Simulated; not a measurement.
# C6H10BFO2: one molecule under many settings, part 2 of 2

Gaussian basis; the settings change from run to run. The steps go on from the part before.

**9. B2GP-PLYP/6-31++G****

Set apart from the defaults: atoms shaken by 0.08 Å, high accuracy, the search for lower states set to off.

File in.yaml:

```yaml
crystal:
  periodic: [false, false, false]
  atoms:
    - {symbol: C, position_ang: [1.331371, -2.011754, -1.226115]}
    - {symbol: C, position_ang: [0.621647, -0.980850, -0.552968]}
    - {symbol: C, position_ang: [-0.614202, -0.803027, -0.936858]}
    - {symbol: C, position_ang: [-1.342054, 0.290355, -0.160459]}
    - {symbol: C, position_ang: [-2.861348, 0.419832, -0.367368]}
    - {symbol: O, position_ang: [-0.808540, 0.942160, 0.614306]}
    - {symbol: B, position_ang: [0.874016, 1.207177, 0.649136]}
    - {symbol: C, position_ang: [1.370444, 1.475989, 2.053666]}
    - {symbol: F, position_ang: [1.144376, 2.087817, -0.530119]}
    - {symbol: O, position_ang: [1.430661, -0.250634, 0.128817]}
    - {symbol: H, position_ang: [2.119575, -1.638161, -1.946926]}
    - {symbol: H, position_ang: [0.610280, -2.706433, -1.864299]}
    - {symbol: H, position_ang: [1.842828, -2.869346, -0.621282]}
    - {symbol: H, position_ang: [-1.275126, -1.301065, -1.521852]}
    - {symbol: H, position_ang: [-3.259403, -0.287612, -0.820350]}
    - {symbol: H, position_ang: [-2.867611, 1.445526, -0.710921]}
    - {symbol: H, position_ang: [-3.240363, 0.414623, 0.578769]}
    - {symbol: H, position_ang: [2.483253, 1.581075, 1.954947]}
    - {symbol: H, position_ang: [1.116766, 0.792085, 2.879335]}
    - {symbol: H, position_ang: [0.916893, 2.529758, 2.192491]}
basis:
  gaussian: {orbitals: "6-31++G**"}
hamiltonian: {xc: {name: B2GP-PLYP}}
accuracy: high
scf: {lower_state_search: off}
output: {forces: true}
```

Launch:

```
dft run in.yaml --threads 4 --pin off --events-out ev --progress --plain --max-ram 66560MiB --backend cpu
```

What it wrote, cut to the lines that bear on the results:

```text
Functional definition: B2GP-PLYP
  name "B2GP-PLYP"
  cite "Karton, Tarnopolsky, Lamère, Schatz & Martin, J. Phys. Chem. A 112, 12868 (2008) doi:10.1021/jp801805p"
  cite "Becke, Phys. Rev. A 38, 3098 (1988) doi:10.1103/PhysRevA.38.3098"
  cite "Lee, Yang & Parr, Phys. Rev. B 37, 785 (1988) doi:10.1103/PhysRevB.37.785"
[...]
5486 factors; integrals over basis functions are off by at most 1.2e-8 eV
[...]
mean field -13839.90828296 eV, -508.6072483719 hartree, gradient 4.5e-8 eV, S^2 0.000000; 0 other end points of the search recorded, 0 dependent functions left out
10 core orbitals not correlated: weight in the atoms' cores, before any rotation towards them, 1.000 or more for the frozen orbitals, at most 0.000 for the correlated occupied ones
reference -13839.90831502 eV, -508.6072495501 hartree; 28, 28 occupied and 212, 212 virtual orbitals, 5486 factors
[...]
Atom 11 at     0.610280    -2.706433    -1.864299 Å, force     1.296672     1.729812     1.041294 eV/Å
Atom 12 at     1.842828    -2.869346    -0.621282 Å, force    -0.657705     2.060069    -0.372055 eV/Å
Atom 13 at    -1.275126    -1.301065    -1.521852 Å, force    -0.905847    -2.125548    -1.900166 eV/Å
Atom 14 at    -3.259403    -0.287612    -0.820350 Å, force    -3.577934    -6.140029    -5.209760 eV/Å
Atom 15 at    -2.867611     1.445526    -0.710921 Å, force    -1.043712     0.039626    -0.731527 eV/Å
Atom 16 at    -3.240363     0.414623     0.578769 Å, force    -1.287644     0.300174     2.861341 eV/Å
Atom 17 at     2.483253     1.581075     1.954947 Å, force    -0.958049     0.016189     0.387033 eV/Å
Atom 18 at     1.116766     0.792085     2.879335 Å, force    -0.056608     0.355229    -0.616276 eV/Å
Atom 19 at     0.916893     2.529758     2.192491 Å, force     0.953727    -1.426268     0.653174 eV/Å
Dipole moment:    -0.707220    -0.499904     0.005716 e Å
Checks for a lower state left out: starts, cluster_reference, orbital_swaps, neighbouring_geometries, increment
```

Wall time 79 s (4 threads of AMD EPYC 7R13, shared host); peak memory 2.7 GiB.

Largest force 13.246 eV/Å, dipole 4.16 D.

**10. B97M-V/x2c-TZVPPall**

Set apart from the defaults: multiplicity 3, high accuracy.

File in.yaml:

```yaml
crystal:
  periodic: [false, false, false]
  atoms:
    - {symbol: C, position_ang: [1.402697, -2.123583, -1.257914]}
    - {symbol: C, position_ang: [0.667823, -0.974473, -0.667726]}
    - {symbol: C, position_ang: [-0.682333, -0.753654, -0.908621]}
    - {symbol: C, position_ang: [-1.331245, 0.239446, -0.185828]}
    - {symbol: C, position_ang: [-2.803979, 0.430686, -0.243645]}
    - {symbol: O, position_ang: [-0.703393, 1.025744, 0.600522]}
    - {symbol: B, position_ang: [0.821598, 1.139701, 0.560594]}
    - {symbol: C, position_ang: [1.390423, 1.509316, 1.989475]}
    - {symbol: F, position_ang: [1.112117, 2.023775, -0.460725]}
    - {symbol: O, position_ang: [1.350707, -0.221421, 0.105246]}
    - {symbol: H, position_ang: [2.194401, -1.739950, -1.906761]}
    - {symbol: H, position_ang: [0.748074, -2.777285, -1.831025]}
    - {symbol: H, position_ang: [1.888245, -2.690439, -0.460663]}
    - {symbol: H, position_ang: [-1.238712, -1.412424, -1.557253]}
    - {symbol: H, position_ang: [-3.290965, -0.324069, -0.858077]}
    - {symbol: H, position_ang: [-3.014947, 1.423534, -0.649486]}
    - {symbol: H, position_ang: [-3.212068, 0.405052, 0.769048]}
    - {symbol: H, position_ang: [2.480960, 1.581969, 1.962161]}
    - {symbol: H, position_ang: [1.124168, 0.769205, 2.749168]}
    - {symbol: H, position_ang: [1.004731, 2.478169, 2.317911]}
basis:
  gaussian: {orbitals: x2c-TZVPPall}
magnetization: {spin_polarized: true, initial_magnetization: 2}
hamiltonian: {xc: {name: B97M-V}}
accuracy: high
output: {forces: true}
```

Launch:

```
dft run in.yaml --threads 4 --pin off --events-out ev --progress --plain --max-ram 66560MiB --backend cuda --devices 0, --max-vram 37GiB
```

What it wrote, cut to the lines that bear on the results:

```text
Functional definition: B97M-V
  name "B97M-V"
  cite "Mardirossian & Head-Gordon, J. Chem. Phys. 142, 074111 (2015) doi:10.1063/1.4907719"
  cite "Becke, J. Chem. Phys. 107, 8554 (1997) doi:10.1063/1.475007"
  cite "Vydrov & Van Voorhis, J. Chem. Phys. 133, 244103 (2010) doi:10.1063/1.3521275"
  # Of w^i u^j: cxij and so on, Table III.
[...]
  gx(w, u) = cx00 + cx01*u + cx02*u^2 + (cx10 + cx11*u)*w
  gss(w, u) = css00 + css02*u^2 + css10*w + (css32*w^3 + css42*w^4)*u^2
  gos(w, u) = cos00 + cos01*u + cos03*u^3 + cos10*w + cos32*w^3*u^2
[...]
      + integral(e_c_pw_mod_opposite_spin*gos(b97_w_opposite, b97_u_opposite)) + vv10(b, c)
8171 factors; integrals over basis functions are off by at most 1.6e-7 eV
[...]
mean field -13884.96143199 eV, -510.2629210607 hartree, gradient 9.6e-8 eV, S^2 2.006799; 2 other end points of the search recorded, 0 dependent functions left out
[...]
Atom 10 at     2.194401    -1.739950    -1.906761 Å, force    -0.008160    -0.216433    -0.000466 eV/Å
Atom 11 at     0.748074    -2.777285    -1.831025 Å, force     0.149937     0.069849     0.081994 eV/Å
Atom 12 at     1.888245    -2.690439    -0.460663 Å, force    -0.023920    -0.043170    -0.170925 eV/Å
Atom 13 at    -1.238712    -1.412424    -1.557253 Å, force     0.103093     0.175476    -0.014323 eV/Å
Atom 14 at    -3.290965    -0.324069    -0.858077 Å, force     0.027203     0.144673     0.111991 eV/Å
Atom 15 at    -3.014947     1.423534    -0.649486 Å, force    -0.180583    -0.111818     0.041067 eV/Å
Atom 16 at    -3.212068     0.405052     0.769048 Å, force    -0.085186    -0.005750    -0.156526 eV/Å
Atom 17 at     2.480960     1.581969     1.962161 Å, force    -0.208436    -0.052666    -0.032155 eV/Å
Atom 18 at     1.124168     0.769205     2.749168 Å, force     0.070042     0.158456    -0.108819 eV/Å
Atom 19 at     1.004731     2.478169     2.317911 Å, force     0.028203    -0.196290    -0.089119 eV/Å
Dipole moment:    -0.574214    -0.812914    -0.334489 e Å
```

It took 25 s on 1 × H100 (card shared with other runs) with 4 threads of AMD EPYC 7R13, shared host; peak host memory 3 GiB.

Largest force 2.824 eV/Å, dipole 5.04 D, ⟨S²⟩ 2.007.

**11. The runs in one table**

```csv
level,charge,multiplicity,geometry,functions,energy (eV),time
LC-wPBE/def2-SVPD,0,1,relaxed,289,-13858.396,9.5 s
SVWN5/STO-3G,0,1,shaken,60,-13579.982,0.85 s
PBE0/pcseg-2,0,1,relaxed,440,-13865.974,3.8 s
B2GP-PLYP/cc-pVTZ,0,1,relaxed,440,-13875.604,4.3 s
wB97X-V/STO-3G,0,1,relaxed,60,-13692.325,4.2 s
RPA/def2-SVP,-1,2,relaxed,190,-13830.526,16 s
PBE0/def2-SVP,0,1,relaxed,190,-13850.622,3.7 s
B2GP-PLYP/6-31++G**,0,1,shaken,250,-13856.426,79 s
B97M-V/x2c-TZVPPall,0,3,relaxed,450,-13884.961,25 s
```

**12. Results**

The summary covers parts 1 to 2.

| quantity | value |
| --- | --- |
| runs | 9 |
| quickest | SVWN5/STO-3G, 0.85 s |
| slowest | B2GP-PLYP/6-31++G**, 79 s |
| spread of total energies, same state and geometry | 183.3 eV |
| dipole, same state and geometry | 3.92 to 5.30 D |

B2GP-PLYP/6-31++G** took 93 times as long as SVWN5/STO-3G. The jobs differ in tasks and options as well as level. The totals spread over 183 eV; they can't be compared across methods or bases. At the PBE0-D4/def2-TZVP geometry and in the same state, the sound runs without point charges leave forces up to 3.22 eV/Å (wB97X-V/STO-3G), against 13.2 eV/Å where the atoms were moved.
